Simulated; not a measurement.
# SnH₂ (triplet): one geometry, many settings at angle H2–Sn1–H3 = 91.3°

Aim: run SnH₂ (triplet) at one geometry under a spread of methods and options, and see what each costs and gives.

Program: an electronic-structure code, Gaussian basis. Level of theory: the settings change from run to run. These are calculated values, not measurements.

14 further runs of the same task are left out: 13 that didn't finish, 1 set aside as unsound or not needed.

## (1) The geometry

The geometry derives from a PBE0/def2-TZVP stationary point (not a proven minimum). One angle is set to the value named; bond lengths are kept. No spin-orbit coupling is included. Elements past krypton take def2 core potentials.

3 atoms, charge 0, spin multiplicity 3.

Atoms are counted from 1 here; the program's logs count them from 0.

Bond lengths: Sn1–H2 1.715 Å, Sn1–H3 1.715 Å. Angles: H2–Sn1–H3 91.3°.

## (2) HF/def2-TZVP

File in.yaml:

```yaml
crystal:
  periodic: [false, false, false]
  atoms:
    - {symbol: Sn, position_ang: [0.000000, -0.020019, 0.000000]}
    - {symbol: H, position_ang: [0.000000, 1.178856, -1.226390]}
    - {symbol: H, position_ang: [0.000000, 1.178856, 1.226390]}
basis:
  gaussian: {orbitals: def2-TZVP}
magnetization: {spin_polarized: true, initial_magnetization: 2}
hamiltonian: {xc: hf}
output: {orbitals: {seedname: orbitals}}
```

The run is started by

```console
$ dft run in.yaml --threads 1 --pin off --events-out ev --progress --plain --max-ram 2393MiB
```

Log:

```text
Functional definition: HF
  name "HF"
  cite "Fock, Z. Phys. 61, 126 (1930) doi:10.1007/BF01340294"
  parent pbe
  exchange = exact_x
  correlation = 0
616 factors; their error is unknown
mean field evaluation 1: about -5834.2123 eV, gradient 8.0e0 eV
mean field evaluation 2: about -5834.7869 eV, gradient 3.4e0 eV
mean field evaluation 4: about -5834.9283 eV, gradient 4.6e-1 eV
mean field evaluation 8: about -5834.9364 eV, gradient 1.3e-1 eV
mean field evaluation 16: about -5834.5433 eV, gradient 8.0e0 eV
mean field -5835.26225988 eV, -214.4419327677 hartree, gradient 2.0e-5 eV, S^2 2.006101; 0 other end points of the search recorded, 0 dependent functions left out
reference -5835.26225988 eV, -214.4419327677 hartree; 13, 11 occupied and 49, 51 virtual orbitals, 616 factors
Total energy: -5835.26225988 eV, -214.4419327677 hartree
```

Wall time 0.3 s (1 thread of Arm Neoverse V2, shared host).

From the report: ⟨S²⟩ of the determinant 2.006 (pure triplet: 2.00).

## (3) CCSDT on ROHF/def2-SVP

File in.yaml:

```yaml
crystal:
  periodic: [false, false, false]
  atoms:
    - {symbol: Sn, position_ang: [0.000000, -0.020019, 0.000000]}
    - {symbol: H, position_ang: [0.000000, 1.178856, -1.226390]}
    - {symbol: H, position_ang: [0.000000, 1.178856, 1.226390]}
basis:
  gaussian: {orbitals: def2-SVP}
magnetization: {spin_polarized: false, initial_magnetization: 2}
correlation: {method: ccsdt, electrons: outside_noble_gas}
scf: {lower_state_search: off}
```

Launched as before.

Log (excerpt; [...] marks lines left out):

```text
Functional definition: HF
  name "HF"
  cite "Fock, Z. Phys. 61, 126 (1930) doi:10.1007/BF01340294"
  parent pbe
[...]
772 factors; integrals over basis functions are off by at most 1.4e-7 eV
[...]
mean field -5834.97234074 eV, -214.4312784360 hartree, gradient 6.8e-7 eV, S^2 2.000000; 0 other end points of the search recorded, 0 dependent functions left out
9 core orbitals not correlated: weight in the atoms' cores, before any rotation towards them, 0.999 or more for the frozen orbitals, at most 0.001 for the correlated occupied ones
reference -5834.97234074 eV, -214.4312784360 hartree; 4, 2 occupied and 23, 25 virtual orbitals, 772 factors
second order -1.73229015 eV of doubles, -0.02510385 eV of singles
cycle   1  -2.13570943 eV  change   -3.8e-1 eV  update   5.7e-2
[...]
cycle  14  -2.37752125 eV  change   -6.5e-8 eV  update   2.3e-7
Total energy: -5837.34986199 eV, -214.5186507303 hartree
Checks for a lower state left out: stability, starts, cluster_reference, orbital_swaps, neighbouring_geometries, increment
```

It took 1.5 s on 1 thread of Arm Neoverse V2, shared host.

From the report: correlation -2.3775 eV; T1 0.021; largest double amplitude 0.05.

## (4) BCCD(T) on ROHF/def2-SVP

Edit in.yaml of step 3 so:

```diff
@@ -9,3 +9,3 @@
 magnetization: {spin_polarized: false, initial_magnetization: 2}
-correlation: {method: ccsdt, electrons: outside_noble_gas}
-scf: {lower_state_search: off}
+correlation: {method: bccd_t, electrons: all, diis_vectors: 1}
+output: {forces: true}
```

Launched as before.

Log (excerpt; [...] marks lines left out):

```text
Functional definition: HF
  name "HF"
  cite "Fock, Z. Phys. 61, 126 (1930) doi:10.1007/BF01340294"
  parent pbe
[...]
444 factors; integrals over basis functions are off by at most 4.9e-4 eV
[...]
mean field -5834.97228290 eV, -214.4312763103 hartree, gradient 5.5e-7 eV, S^2 2.000000; 1 other end points of the search recorded, 0 dependent functions left out
determinant -5834.97228290 eV, -214.4312763103 hartree, with singles and doubles -5838.45751724 eV, -214.5593563099 hartree
determinant -5831.95834546 eV, -214.3205161524 hartree, with singles and doubles -5835.95101386 eV, -214.4672440096 hartree
reference -5834.97228290 eV, -214.4312763103 hartree; 13, 11 occupied and 23, 25 virtual orbitals, 444 factors
second order -2.88561736 eV of doubles, -0.04303491 eV of singles
cycle   1  -3.47976075 eV  change    5.5e-3 eV  update   4.5e-3
[...]
cycle   9  -3.47865435 eV  change   -4.2e-7 eV  update   1.4e-6
perturbative correction -0.09513670 eV, -0.0034962092 hartree
[...]
Total energy: -5838.54607395 eV, -214.5626107091 hartree
Atom 0 at     0.000000    -0.020019     0.000000 Å, force    -0.000000     0.846619    -0.000000 eV/Å
Atom 1 at     0.000000     1.178856    -1.226390 Å, force    -0.000000    -0.423310    -0.746924 eV/Å
Atom 2 at     0.000000     1.178856     1.226390 Å, force     0.000000    -0.423310     0.746924 eV/Å
Dipole moment:    -0.000000    -0.203057    -0.000000 e Å
```

Wall time 7.5 s (1 thread of Arm Neoverse V2, shared host).

From the report: correlation -3.5738 eV; largest double amplitude 0.05.

## (5) CCSD on UHF/def2-SVP

Edit in.yaml of step 4 so:

```diff
@@ -8,4 +8,6 @@
   gaussian: {orbitals: def2-SVP}
-magnetization: {spin_polarized: false, initial_magnetization: 2}
-correlation: {method: bccd_t, electrons: all, diis_vectors: 1}
+magnetization: {spin_polarized: true, initial_magnetization: 2}
+hamiltonian: {pseudopotentials: {relativity: scalar}}
+correlation: {method: ccsd, electrons: all}
+scf: {lower_state_search: light}
 output: {forces: true}
```

Same command.

Log (excerpt; [...] marks lines left out):

```text
Functional definition: HF
  name "HF"
  cite "Fock, Z. Phys. 61, 126 (1930) doi:10.1007/BF01340294"
  parent pbe
[...]
444 factors; integrals over basis functions are off by at most 4.9e-4 eV
[...]
mean field -5835.03354891 eV, -214.4335277947 hartree, gradient 1.4e-6 eV, S^2 2.004914; 1 other end points of the search recorded, 0 dependent functions left out
determinant -5835.03354891 eV, -214.4335277947 hartree, with singles and doubles -5838.45826801 eV, -214.5593839001 hartree
determinant -5832.35368247 eV, -214.3350445195 hartree, with singles and doubles -5835.96250577 eV, -214.4676663295 hartree
reference -5835.03354891 eV, -214.4335277947 hartree; 13, 11 occupied and 23, 25 virtual orbitals, 444 factors
second order -2.87141672 eV of doubles, -0.00000000 eV of singles
cycle   1  -3.42477903 eV  change   -6.0e-5 eV  update   3.6e-4
[...]
cycle   7  -3.42490584 eV  change    9.0e-8 eV  update   8.2e-7
[...]
Total energy: -5838.45845475 eV, -214.5593907627 hartree
Relativity: scalar
Atom 0 at     0.000000    -0.020019     0.000000 Å, force     0.000000     0.898607     0.000000 eV/Å
Atom 1 at     0.000000     1.178856    -1.226390 Å, force    -0.000000    -0.449304    -0.731900 eV/Å
Atom 2 at     0.000000     1.178856     1.226390 Å, force     0.000000    -0.449304     0.731900 eV/Å
Dipole moment:    -0.000000    -0.209220    -0.000000 e Å
```

Wall time 3.7 s (1 thread of Arm Neoverse V2, shared host).

From the report: ⟨S²⟩ of the determinant 2.005 (pure triplet: 2.00); correlation -3.4249 eV; T1 0.010; largest double amplitude 0.05.

## (6) BCCD(T)/def2-SVP

File in.yaml:

```yaml
crystal:
  periodic: [false, false, false]
  atoms:
    - {symbol: Sn, position_ang: [0.000000, -0.020019, 0.000000]}
    - {symbol: H, position_ang: [0.000000, 1.178856, -1.226390]}
    - {symbol: H, position_ang: [0.000000, 1.178856, 1.226390]}
basis:
  gaussian: {orbitals: def2-SVP}
magnetization: {spin_polarized: false, initial_magnetization: 2}
hamiltonian: {xc: {name: B3LYP}}
correlation: {method: bccd_t, electrons: all}
scf: {omitted_lower_state_checks: [cluster_reference]}
output: {forces: true}
```

The command is unchanged.

Log (excerpt; [...] marks lines left out):

```text
Functional definition: B3LYP
  name "B3LYP"
  cite "Stephens, Devlin, Chabalowski & Frisch, J. Phys. Chem. 98, 11623 (1994) doi:10.1021/j100096a001"
  cite "Becke, Phys. Rev. A 38, 3098 (1988) doi:10.1103/PhysRevA.38.3098"
  cite "Lee, Yang & Parr, Phys. Rev. B 37, 785 (1988) doi:10.1103/PhysRevB.37.785"
  cite "Vosko, Wilk & Nusair, Can. J. Phys. 58, 1200 (1980) doi:10.1139/p80-159"
[...]
444 factors; integrals over basis functions are off by at most 4.9e-4 eV
[...]
mean field -5863.18140794 eV, -215.4679425348 hartree, gradient 3.3e-6 eV, S^2 2.000000; 0 other end points of the search recorded, 0 dependent functions left out
reference -5834.58823692 eV, -214.4171628807 hartree; 13, 11 occupied and 23, 25 virtual orbitals, 444 factors
second order -3.14414502 eV of doubles, -0.29249508 eV of singles
cycle   1  -3.70681376 eV  change   -2.7e-1 eV  update   5.5e-2
[...]
cycle  11  -3.86270086 eV  change    1.1e-6 eV  update   1.1e-6
perturbative correction -0.09513670 eV, -0.0034962091 hartree
[...]
Total energy: -5838.54607447 eV, -214.5626107281 hartree
Atom 0 at     0.000000    -0.020019     0.000000 Å, force    -0.000000     0.846618     0.000000 eV/Å
Atom 1 at     0.000000     1.178856    -1.226390 Å, force    -0.000000    -0.423309    -0.746925 eV/Å
Atom 2 at     0.000000     1.178856     1.226390 Å, force    -0.000000    -0.423309     0.746924 eV/Å
Dipole moment:     0.000000    -0.203057     0.000000 e Å
Checks for a lower state left out: cluster_reference
```

Wall time 8 s (1 thread of Arm Neoverse V2, shared host).

From the report: correlation -3.9578 eV; largest double amplitude 0.05.

## (7) The runs in one table

Where basis and cores are those of an earlier FCI/def2-SVP run (-5837.3492 eV), and the state is the same kind, the miss against it is given.

```
                                level         correlated  functions  energy (eV)  from FCI (meV)   time
                         HF/def2-TZVP                            62   -5835.2623                  0.3 s
               CCSDT on ROHF/def2-SVP  outside noble gas         36   -5837.3499            -0.7  1.5 s
             BCCD(T) on ROHF/def2-SVP                all         36   -5838.5461                  7.5 s
CCSD on UHF/def2-SVP (relativity set)                all         36   -5838.4585                  3.7 s
 BCCD(T)/def2-SVP (on B3LYP orbitals)                all         36   -5838.5461                    8 s
```

## (8) Outcome

| quantity | value |
| --- | --- |
| runs | 5 |
| quickest | HF/def2-TZVP, 0.3 s |
| slowest | BCCD(T)/def2-SVP (on B3LYP orbitals), 8 s |

What this shows: Total energies in different bases, with other cores or another treatment of relativity can't be set against each other. BCCD(T)/def2-SVP (on B3LYP orbitals) took 27 times as long as HF/def2-TZVP; the jobs differ in more than the method.
